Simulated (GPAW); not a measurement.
**TePb2Se: single point with PBEsol**

The system is TePb2Se.

```
CELL_PARAMETERS angstrom
2.24710 1.29736 7.33500
-2.24710 1.29736 7.33500
0.00000 -2.59473 7.33500
ATOMIC_POSITIONS crystal
Pb 0.25530 0.25530 0.25530
Pb 0.74470 0.74470 0.74470
Te 0.50000 0.50000 0.50000
Se 0.00000 0.00000 0.00000
```

The cell comes from a database or a generator and needn't be the stable form of this composition.

- Program: GPAW 26.7.0
- Task: single point
- Functional: PBEsol
- Potentials or basis: PAW data sets generated in the run's folder for this functional
- Cutoff: 450 eV
- Basis: pw
- k mesh: 6 × 6 × 6
- Occupations: fermi-dirac, width 0.05 eV
- Spin: no spin polarisation
- Maxiter: 120
- Convergence: default


Forces in eV/Å, atoms in the order of the input:
```
Pb   0.000  0.000  0.008
Pb   0.000  0.000 -0.008
Te   0.000  0.000  0.000
Se   0.000  0.000  0.000
```

Levels at points of the mesh, in eV from the valence-band top:
```csv
k point,band 18,band 19,band 20,band 21,band 22,band 23
"(0.00, 0.00, 0.00)",-0.82,-0.82,0.00,0.54,1.47,1.47
"(0.50, 0.00, 0.00)",-1.97,-1.90,-1.88,3.00,3.02,3.38
"(0.50, 0.50, 0.00)",-1.06,-1.00,0.00,0.48,1.49,1.50
"(0.50, 0.50, 0.50)",-0.95,-0.93,-0.75,2.04,2.28,2.55
```

It took 110 s on 1 thread of Arm Neoverse V2, with other jobs on the host, peak memory 0.29 GiB.

Caveat: the cutoff is short for stress and forces, so pressures can be off by a GPa or more; spin-orbit coupling is left out, which as a rule narrows the gap of such compounds by several tenths of an eV; the program warned that so skewed a cell can give wrong results. A k mesh can miss the band edges.
